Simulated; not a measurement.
# HgTe: a two-dimensional strain map

Aim: for HgTe, map the energy over biaxial and axial strain.

Method: DFT PBE, scalar-relativistic, plane waves, PAW.

### Step 1. The starting structure

Symmetry: F-43m, No. 216, cubic system. Conventional cell: a = 6.447 Å, b = 6.447 Å, c = 6.447 Å, α = 90.00°, β = 90.00°, γ = 90.00°. Hg (site symmetry -43m) has 4 Te at 2.79 Å in its first shell of neighbours. Around Te (site symmetry -43m) lie 4 Hg at 2.79 Å.

Structure file:

```xyz
2
Lattice="0.0000 3.2235 3.2235 3.2235 0.0000 3.2235 3.2235 3.2235 0.0000" Properties=species:S:1:pos:R:3 pbc="T T T"
Hg    0.0000    0.0000    0.0000
Te    4.8353    4.8353    4.8353
```

The cell is taken as given, not relaxed at this level.

### Step 2. Zero of energy

The reference gives a free energy of -20793.6744 eV, pressure 4.06 GPa, largest force 0.000 eV/Å and gap on the mesh none (metal). It was computed beforehand with the settings of the runs below.

### Step 3. The scan: a two-dimensional strain map

The cell is strained by p along both x and y and by q along z, with fractional coordinates fixed.

### Step 4. At p = -0.080, q = -0.080

Contents of input.yaml:

```yaml
crystal:
  lattice:
    - [0.0, 2.96562, 2.96562]
    - [2.96562, 0.0, 2.96562]
    - [2.96562, 2.96562, 0.0]
  atoms:
    - { symbol: Hg, position: [0.0, 0.0, 0.0] }
    - { symbol: Te, position: [0.75, 0.75, 0.75] }
basis:
  ecutwfc: 420
kpoints:
  mp_grid: { grid: [14, 14, 14] }
hamiltonian:
  xc: pbe
scf:
  occupations: { method: gaussian, width: 0.15 }
output:
  forces: true
  stress: true
  eigenvalues: true
```

Command:

```sh
dft run input.yaml --threads 1 --pin off --max-ram 2560MiB --backend cpu --events-out ev --progress --plain --runs-dir out
```

Output, shortened:

```text
Warning: RAYON_NUM_THREADS=1 ignored (pool sized by the plan → 1); use --threads N
[...]
Pseudopotentials: kind: paw
Pseudopotential: Hg, paw, valence charge 20, recommended cutoff 420 eV (normal), Hg.paw
Pseudopotential: Te, paw, valence charge 16, recommended cutoff 420 eV (normal), Te.paw
Functional definition: PBE
[...]
Crystal: 2 atoms, lattice volume = 52.165 Å³
Basis set: ecut = 420 eV, 965 PW (Γ), exchange–correlation on 60×60×60 points (8 copies of the dense FFT grid, shifted against one another)
Bands: 22, of which v1, the nominal top of the filled ones, is band 18 counted from 1 (17 counted from 0)
Symmetry: 24 space group operations
Space group: F-43m (ITA 216), of the structure as read, at distance tolerance 3.7e-5 Å
k-points: 104 of 2744 (time reversal used)
[...]
SCF iter   1: F=—  HF=-20792.410297 eV  |F-HF|=—  |Δ(HF+E_count)|=         —  Δρ=1.13e-3  dr2=8.32e-4  ethr=1.77e-3  ⟨swp⟩=5.9  Hψ=10957  notcnv=0
[...]
SCF iter   6: F=-20792.410271 eV  HF=-20792.410271 eV  |F-HF|=5.12e-9  |Δ(HF+E_count)|=   2.83e-7  Δρ=2.96e-6  dr2=2.81e-9  ethr=1.88e-10  ⟨swp⟩=3.5  Hψ=8901  notcnv=0
[...]
SCF converged after 6 iterations
Free energy (F): -20792.410271 eV
[...]
E sigma→0 (E₀):  -20792.410193 eV
Entropy (-TS):   -0.000155 eV (-0.077 meV/atom)
Fermi energy:    13.719649 eV
[...]
--- Forces (eV/Å), atoms counted from 1 ---
  atom   1  Hg    -0.00000000    -0.00000000    -0.00000000
  atom   2  Te     0.00000000    -0.00000000    -0.00000000
[...]
--- Stress (GPa, compression-positive) ---
       28.443333       0.000000       0.000000
       -0.000000      28.443333       0.000000
       -0.000000       0.000000      28.443333
  P = ⅓ Tr σ = 28.4433 GPa (284.433 kbar)
--- Band table (eV; the first three rows and the last of 104) ---
  k-point 0: bands = ["-102.7296", "-51.2036", "-51.2036", "-51.2036", "-24.1767", "-24.1767", "-24.1767", "-24.1525", "-24.1525", "-0.6898", "4.3320", "4.3320", "4.3320", "5.2297", "5.2297", "13.5629", "13.6122", "13.6122", "13.6122", "17.2459", "17.2459", "17.2459"]
[...]
```

Wall time 10 s (1 thread of Arm Neoverse V1, shared host); peak memory 0.4 GiB.

### Step 5. Point p = -0.080, q = 0.000

input.yaml: that of step 4 with these lines changed.

```diff
@@ -2,4 +2,4 @@
   lattice:
-    - [0.0, 2.96562, 2.96562]
-    - [2.96562, 0.0, 2.96562]
+    - [0.0, 2.96562, 3.2235]
+    - [2.96562, 0.0, 3.2235]
     - [2.96562, 2.96562, 0.0]
```

Command:

```sh
dft run input.yaml --threads 1 --pin off --max-ram 2560MiB --backend cpu --events-out ev --progress --plain --runs-dir out
```

Output, shortened:

```text
[...]
SCF converged after 6 iterations
Free energy (F): -20793.046776 eV
[...]
E sigma→0 (E₀):  -20793.046705 eV
Entropy (-TS):   -0.000142 eV (-0.071 meV/atom)
Fermi energy:    12.073037 eV
[...]
--- Forces (eV/Å), atoms counted from 1 ---
  atom   1  Hg    -0.00000000     0.00000000     0.00000000
  atom   2  Te     0.00000000    -0.00000000    -0.00000000
[...]
--- Stress (GPa, compression-positive) ---
       17.217658       0.000000       0.000000
       -0.000000      17.217658       0.000000
        0.000000       0.000000      16.942434
  P = ⅓ Tr σ = 17.1259 GPa (171.259 kbar)
--- Band table (eV; the first three rows and the last of 244) ---
  k-point 0: bands = ["-103.9184", "-52.3887", "-52.3818", "-52.3818", "-25.5100", "-25.5100", "-25.4985", "-25.4912", "-25.4747", "-1.5620", "3.3125", "3.3475", "3.3475", "4.0407", "4.1398", "11.5544", "11.5700", "11.9826", "11.9826", "15.7678", "15.7964", "15.7964"]
[...]
```

Run time: 25 s. Hardware: 1 thread of Arm Neoverse V1, shared host; peak memory 0.55 GiB.

### Step 6. Point p = -0.080, q = 0.080

input.yaml: that of step 5 with these lines changed.

```diff
@@ -2,4 +2,4 @@
   lattice:
-    - [0.0, 2.96562, 3.2235]
-    - [2.96562, 0.0, 3.2235]
+    - [0.0, 2.96562, 3.48138]
+    - [2.96562, 0.0, 3.48138]
     - [2.96562, 2.96562, 0.0]
```

Command:

```sh
dft run input.yaml --threads 1 --pin off --max-ram 2560MiB --backend cpu --events-out ev --progress --plain --runs-dir out
```

Output, shortened:

```text
[...]
SCF converged after 6 iterations
Free energy (F): -20793.393320 eV
[...]
E sigma→0 (E₀):  -20793.393138 eV
Entropy (-TS):   -0.000365 eV (-0.183 meV/atom)
Fermi energy:    10.669244 eV
[...]
--- Forces (eV/Å), atoms counted from 1 ---
  atom   1  Hg    -0.00000000    -0.00000000     0.00000000
  atom   2  Te     0.00000000     0.00000000     0.00000000
[...]
--- Stress (GPa, compression-positive) ---
       10.114250       0.000000      -0.000000
        0.000000      10.114250       0.000000
       -0.000000       0.000000       7.942467
  P = ⅓ Tr σ = 9.3903 GPa (93.903 kbar)
--- Band table (eV; the first three rows and the last of 244) ---
  k-point 0: bands = ["-104.9414", "-53.4070", "-53.3991", "-53.3991", "-26.6373", "-26.6373", "-26.6367", "-26.6040", "-26.5930", "-2.2962", "2.4502", "2.5176", "2.5176", "3.0345", "3.1849", "9.7476", "9.7926", "10.5914", "10.5914", "14.6059", "14.6199", "14.6199"]
[...]
```

It took 28 s on 1 thread of Arm Neoverse V1, shared host; peak memory 0.56 GiB.

### Step 7. Point p = 0.000, q = -0.080

input.yaml: that of step 6 with these lines changed.

```diff
@@ -2,5 +2,5 @@
   lattice:
-    - [0.0, 2.96562, 3.48138]
-    - [2.96562, 0.0, 3.48138]
-    - [2.96562, 2.96562, 0.0]
+    - [0.0, 3.2235, 2.96562]
+    - [3.2235, 0.0, 2.96562]
+    - [3.2235, 3.2235, 0.0]
   atoms:
```

Command:

```sh
dft run input.yaml --threads 1 --pin off --max-ram 2560MiB --backend cpu --events-out ev --progress --plain --runs-dir out
```

Output, shortened:

```text
[...]
SCF converged after 6 iterations
Free energy (F): -20793.449158 eV
[...]
E sigma→0 (E₀):  -20793.449090 eV
Entropy (-TS):   -0.000137 eV (-0.068 meV/atom)
Fermi energy:    10.463453 eV
[...]
--- Forces (eV/Å), atoms counted from 1 ---
  atom   1  Hg    -0.00000000     0.00000000     0.00000000
  atom   2  Te     0.00000000     0.00000000     0.00000000
[...]
--- Stress (GPa, compression-positive) ---
        9.218016      -0.000000      -0.000000
        0.000000       9.218016       0.000000
       -0.000000       0.000000       9.592291
  P = ⅓ Tr σ = 9.3428 GPa (93.428 kbar)
--- Band table (eV; the first three rows and the last of 244) ---
  k-point 0: bands = ["-105.0295", "-53.4906", "-53.4906", "-53.4896", "-26.7534", "-26.7405", "-26.7386", "-26.7386", "-26.7225", "-2.3893", "2.3747", "2.3747", "2.3945", "2.9807", "3.0548", "9.7784", "10.1782", "10.1782", "10.4482", "14.4023", "14.4023", "14.4134"]
[...]
```

Wall time 27 s (1 thread of Arm Neoverse V1, shared host); peak memory 0.57 GiB.

### Step 8. At p = 0.000, q = 0.080

input.yaml: that of step 7 with these lines changed.

```diff
@@ -2,4 +2,4 @@
   lattice:
-    - [0.0, 3.2235, 2.96562]
-    - [3.2235, 0.0, 2.96562]
+    - [0.0, 3.2235, 3.48138]
+    - [3.2235, 0.0, 3.48138]
     - [3.2235, 3.2235, 0.0]
```

Command:

```sh
dft run input.yaml --threads 1 --pin off --max-ram 2560MiB --backend cpu --events-out ev --progress --plain --runs-dir out
```

Output, shortened:

```text
Warning: RAYON_NUM_THREADS=1 ignored (pool sized by the plan → 1); use --threads N
[...]
[... 4 set-up lines as earlier in the session ...]
[...]
Crystal: 2 atoms, lattice volume = 72.350 Å³
Basis set: ecut = 420 eV, 1419 PW (Γ), exchange–correlation on 64×64×64 points (8 copies of the dense FFT grid, shifted against one another)
Bands: 22, of which v1, the nominal top of the filled ones, is band 18 counted from 1 (17 counted from 0)
Symmetry: 8 space group operations
Space group: I-4m2 (ITA 119), of the structure as read, at distance tolerance 4.2e-5 Å
k-points: 244 of 2744 (time reversal used)
[...]
SCF iter   1: F=—  HF=-20793.733346 eV  |F-HF|=—  |Δ(HF+E_count)|=         —  Δρ=1.18e-3  dr2=2.26e-3  ethr=1.77e-3  ⟨swp⟩=5.8  Hψ=24782  notcnv=0
[...]
SCF iter   6: F=-20793.733566 eV  HF=-20793.733566 eV  |F-HF|=3.67e-8  |Δ(HF+E_count)|=   1.41e-6  Δρ=2.90e-6  dr2=6.91e-9  ethr=2.78e-10  ⟨swp⟩=7.1  Hψ=24185  notcnv=0
[...]
SCF converged after 6 iterations
Free energy (F): -20793.733566 eV
[...]
E sigma→0 (E₀):  -20793.733375 eV
Entropy (-TS):   -0.000384 eV (-0.192 meV/atom)
Fermi energy:    7.826533 eV
[...]
--- Forces (eV/Å), atoms counted from 1 ---
  atom   1  Hg    -0.00000000    -0.00000000    -0.00000000
  atom   2  Te     0.00000000    -0.00000000     0.00000000
[...]
--- Stress (GPa, compression-positive) ---
        0.937686       0.000000      -0.000000
        0.000000       0.937686       0.000000
       -0.000000       0.000000      -0.339833
  P = ⅓ Tr σ = 0.5118 GPa (5.118 kbar)
--- Band table (eV; the first three rows and the last of 244) ---
  k-point 0: bands = ["-106.9625", "-55.4192", "-55.4192", "-55.4178", "-28.8747", "-28.8747", "-28.8733", "-28.8622", "-28.8571", "-3.8475", "0.6849", "0.7047", "0.7047", "1.1201", "1.1622", "6.7529", "7.4540", "7.7366", "7.7366", "12.0461", "12.0461", "12.0654"]
[...]
```

It took 33 s on 1 thread of Arm Neoverse V1, shared host; peak memory 0.61 GiB.

### Step 9. At p = 0.080, q = -0.080

input.yaml: that of step 8 with these lines changed.

```diff
@@ -2,5 +2,5 @@
   lattice:
-    - [0.0, 3.2235, 3.48138]
-    - [3.2235, 0.0, 3.48138]
-    - [3.2235, 3.2235, 0.0]
+    - [0.0, 3.48138, 2.96562]
+    - [3.48138, 0.0, 2.96562]
+    - [3.48138, 3.48138, 0.0]
   atoms:
```

Command:

```sh
dft run input.yaml --threads 1 --pin off --max-ram 2560MiB --backend cpu --events-out ev --progress --plain --runs-dir out
```

Output, shortened:

```text
[...]
SCF converged after 6 iterations
Free energy (F): -20793.700097 eV
[...]
E sigma→0 (E₀):  -20793.699925 eV
Entropy (-TS):   -0.000345 eV (-0.172 meV/atom)
Fermi energy:    7.919103 eV
[...]
--- Forces (eV/Å), atoms counted from 1 ---
  atom   1  Hg    -0.00000000     0.00000000     0.00000000
  atom   2  Te     0.00000000    -0.00000000     0.00000000
[...]
--- Stress (GPa, compression-positive) ---
       -0.098241       0.000000       0.000000
        0.000000      -0.098241       0.000000
       -0.000000       0.000000       1.622964
  P = ⅓ Tr σ = 0.4755 GPa (4.755 kbar)
--- Band table (eV; the first three rows and the last of 244) ---
  k-point 0: bands = ["-106.8836", "-55.3445", "-55.3376", "-55.3376", "-28.7961", "-28.7902", "-28.7734", "-28.7734", "-28.7619", "-3.7634", "0.7877", "0.7877", "0.8103", "1.1788", "1.2618", "6.7943", "7.5596", "7.5596", "7.9331", "12.2149", "12.2566", "12.2566"]
[...]
```

Wall time 30 s (1 thread of Arm Neoverse V1, shared host); peak memory 0.61 GiB.

### Step 10. Point p = 0.080, q = 0.000

input.yaml: that of step 9 with these lines changed.

```diff
@@ -2,4 +2,4 @@
   lattice:
-    - [0.0, 3.48138, 2.96562]
-    - [3.48138, 0.0, 2.96562]
+    - [0.0, 3.48138, 3.2235]
+    - [3.48138, 0.0, 3.2235]
     - [3.48138, 3.48138, 0.0]
@@ -20 +20,5 @@
   eigenvalues: true
+  write_density: true
+  write_potential: true
+  elf: true
+  volumetric_format: npy
```

Command:

```sh
dft run input.yaml --threads 1 --pin off --max-ram 2560MiB --backend cpu --events-out ev --progress --plain --runs-dir out
```

Output, shortened:

```text
[...]
SCF converged after 6 iterations
Free energy (F): -20793.708720 eV
[...]
E sigma→0 (E₀):  -20793.708469 eV
Entropy (-TS):   -0.000501 eV (-0.251 meV/atom)
Fermi energy:    6.697398 eV
[...]
--- Forces (eV/Å), atoms counted from 1 ---
  atom   1  Hg    -0.00000000    -0.00000000     0.00000000
  atom   2  Te     0.00000000     0.00000000     0.00000000
[...]
--- Stress (GPa, compression-positive) ---
       -2.183883      -0.000000       0.000000
       -0.000000      -2.183883       0.000000
        0.000000       0.000000      -1.095784
  P = ⅓ Tr σ = -1.8212 GPa (-18.212 kbar)
--- Band table (eV; the first three rows and the last of 244) ---
  k-point 0: bands = ["-107.8015", "-56.2598", "-56.2561", "-56.2561", "-29.7917", "-29.7883", "-29.7812", "-29.7812", "-29.7749", "-4.4938", "-0.0475", "-0.0475", "-0.0357", "0.3053", "0.3366", "5.4947", "6.4801", "6.4801", "6.6712", "11.0363", "11.0643", "11.0643"]
[...]
```

Run time: 51 s. Hardware: 1 thread of Arm Neoverse V1, shared host; peak memory 0.62 GiB.

The maps below are laid out on this run's own conventional cell (a, b, c = 4.923, 4.923, 6.447 Å).

Density in a lattice plane of the grid's cell (edges 4.92 and 6.45 Å, at 0.000 of the third edge), which holds Hg and Te.

Ten even steps from '0' (0.00 e/Å³) to '9' (17.39 e/Å³):
```
752000000000000025
221000000000000012
000000000000000000
000000000000000000
000000000000000000
000000000000000000
000000000000000000
000000000000000000
000000000000000000
000000000000000000
000000000000000000
000000000000000000
000000001110000000
000000014641000000
000000037973000000
000000014641000000
000000001110000000
221000000000000012
752000000000000025
974100000000000147
```
Columns run along the first of these edges and rows up along the second, over one cell in 18 and 20 even steps from the bottom left corner. Atoms in the plane (fractional): Hg at (0.00, 0.00), Te at (0.50, 0.25).

ELF in the same plane.

Ten even steps from '0' (0.00) to '9' (0.79):
```
776543222322234567
665433110001133456
444332100000123344
333221000000012233
221100000000000112
100000000000000000
000000000000000000
000000000000000000
000000122322100000
000012456665421000
000135778887753100
001357776667775310
001477654345677410
112577630003677521
222477520402577422
332367630003676323
443247754345774234
665335776667753356
776433578887533467
986533346664333568
```
Columns run along the first of these edges and rows up along the second, over one cell in 18 and 20 even steps from the bottom left corner. Atoms in the plane (fractional): Hg at (0.00, 0.00), Te at (0.50, 0.25).

Both are smooth fields of the valence electrons: close to the nuclei they are not physical.

Maxima of ELF outside the ion cores: 0.66 beside Te, off the lines to its neighbours, 1.3 Å from Te.

### Step 11. At p = 0.080, q = 0.080

input.yaml: that of step 10 with these lines changed.

```diff
@@ -2,4 +2,4 @@
   lattice:
-    - [0.0, 3.48138, 3.2235]
-    - [3.48138, 0.0, 3.2235]
+    - [0.0, 3.48138, 3.48138]
+    - [3.48138, 0.0, 3.48138]
     - [3.48138, 3.48138, 0.0]
@@ -20,5 +20 @@
   eigenvalues: true
-  write_density: true
-  write_potential: true
-  elf: true
-  volumetric_format: npy
```

Command:

```sh
dft run input.yaml --threads 1 --pin off --max-ram 2560MiB --backend cpu --events-out ev --progress --plain --runs-dir out
```

Output, shortened:

```text
[...]
SCF converged after 6 iterations
Free energy (F): -20793.621567 eV
[...]
E sigma→0 (E₀):  -20793.621212 eV
Entropy (-TS):   -0.000710 eV (-0.355 meV/atom)
Fermi energy:    5.669358 eV
[...]
--- Forces (eV/Å), atoms counted from 1 ---
  atom   1  Hg    -0.00000000    -0.00000000     0.00000000
  atom   2  Te     0.00000000    -0.00000000     0.00000000
[...]
--- Stress (GPa, compression-positive) ---
       -3.282034       0.000000      -0.000000
        0.000000      -3.282034       0.000000
        0.000000       0.000000      -3.282034
  P = ⅓ Tr σ = -3.2820 GPa (-32.820 kbar)
--- Band table (eV; the first three rows and the last of 104) ---
  k-point 0: bands = ["-108.5886", "-57.0446", "-57.0446", "-57.0446", "-30.6373", "-30.6373", "-30.6373", "-30.6357", "-30.6357", "-5.1177", "-0.7535", "-0.7535", "-0.7535", "-0.4521", "-0.4521", "4.3675", "5.5518", "5.5518", "5.5518", "10.1051", "10.1051", "10.1051"]
[...]
```

Run time: 18 s. Hardware: 1 thread of Arm Neoverse V1, shared host; peak memory 0.47 GiB.

### Step 12. At p = -0.080, q = -0.040

input.yaml: that of step 11 with these lines changed.

```diff
@@ -2,5 +2,5 @@
   lattice:
-    - [0.0, 3.48138, 3.48138]
-    - [3.48138, 0.0, 3.48138]
-    - [3.48138, 3.48138, 0.0]
+    - [0.0, 2.96562, 3.09456]
+    - [2.96562, 0.0, 3.09456]
+    - [2.96562, 2.96562, 0.0]
   atoms:
@@ -20 +20,5 @@
   eigenvalues: true
+  write_density: true
+  write_potential: true
+  elf: true
+  volumetric_format: npy
```

Command:

```sh
dft run input.yaml --threads 1 --pin off --max-ram 2560MiB --backend cpu --events-out ev --progress --plain --runs-dir out
```

Output, shortened:

```text
[...]
SCF converged after 6 iterations
Free energy (F): -20792.769228 eV
[...]
E sigma→0 (E₀):  -20792.769158 eV
Entropy (-TS):   -0.000140 eV (-0.070 meV/atom)
Fermi energy:    12.847065 eV
[...]
--- Forces (eV/Å), atoms counted from 1 ---
  atom   1  Hg    -0.00000000     0.00000000     0.00000000
  atom   2  Te     0.00000000    -0.00000000     0.00000000
[...]
--- Stress (GPa, compression-positive) ---
       22.200820       0.000000      -0.000000
        0.000000      22.200820       0.000000
        0.000000       0.000000      22.375751
  P = ⅓ Tr σ = 22.2591 GPa (222.591 kbar)
--- Band table (eV; the first three rows and the last of 244) ---
  k-point 0: bands = ["-103.3477", "-51.8201", "-51.8156", "-51.8156", "-24.8724", "-24.8724", "-24.8624", "-24.8547", "-24.8423", "-1.1456", "3.7991", "3.8168", "3.8168", "4.6092", "4.6656", "12.5361", "12.5542", "12.7658", "12.7658", "16.4599", "16.4819", "16.4819"]
[...]
```

Wall time 35 s (1 thread of Arm Neoverse V1, shared host); peak memory 0.53 GiB.

The maps below are laid out on this run's own conventional cell (a, b, c = 4.194, 4.194, 6.189 Å).

Density in a lattice plane of the grid's cell (edges 4.19 and 6.19 Å, at 0.000 of the third edge), which holds Hg and Te.

Ten even steps from ' ' (0.01 e/Å³) to '@' (17.39 e/Å³):
```
##++--..                  ..--++
--::..                      ..::
              ..::..            
            ::++**++::          
            --##@@##--          
            ::++**++::          
              ..::..            
                                
                                
                                
                                
                                
                                
                                
                                
                                
                                
--::..                      ..::
##++--..                  ..--++
@@##==..                  ..==##
```
Columns run along the first of these edges and rows up along the second, over one cell in 16 and 20 even steps from the bottom left corner. Atoms in the plane (fractional): Hg at (0.00, 0.00), Te at (0.50, 0.75).

ELF in the same plane.

Values, 12 rows by 8 columns:
```
0.53 0.44 0.31 0.55 0.52 0.55 0.31 0.44
0.32 0.28 0.53 0.38 0.14 0.38 0.52 0.28
0.20 0.37 0.54 0.15 0.01 0.15 0.54 0.38
0.07 0.31 0.56 0.38 0.14 0.38 0.56 0.31
0.02 0.13 0.49 0.55 0.52 0.55 0.49 0.13
0.01 0.02 0.13 0.33 0.41 0.33 0.13 0.02
0.02 0.02 0.02 0.06 0.08 0.06 0.02 0.02
0.07 0.05 0.02 0.02 0.02 0.02 0.02 0.05
0.20 0.18 0.09 0.02 0.01 0.02 0.09 0.17
0.32 0.31 0.27 0.09 0.02 0.09 0.27 0.31
0.53 0.47 0.35 0.18 0.08 0.18 0.35 0.47
0.78 0.53 0.32 0.32 0.41 0.32 0.32 0.53
```
Columns run along the first of these edges and rows up along the second, over one cell in 8 and 12 even steps from the bottom left corner. Atoms in the plane (fractional): Hg at (0.00, 0.00), Te at (0.50, 0.75).

Both are smooth fields of the valence electrons: close to the nuclei they are not physical.

Maxima of ELF outside the ion cores: 0.59 beside Te, off the lines to its neighbours, 1.2 Å from Te.

(Part 1 of 2 ends here.)
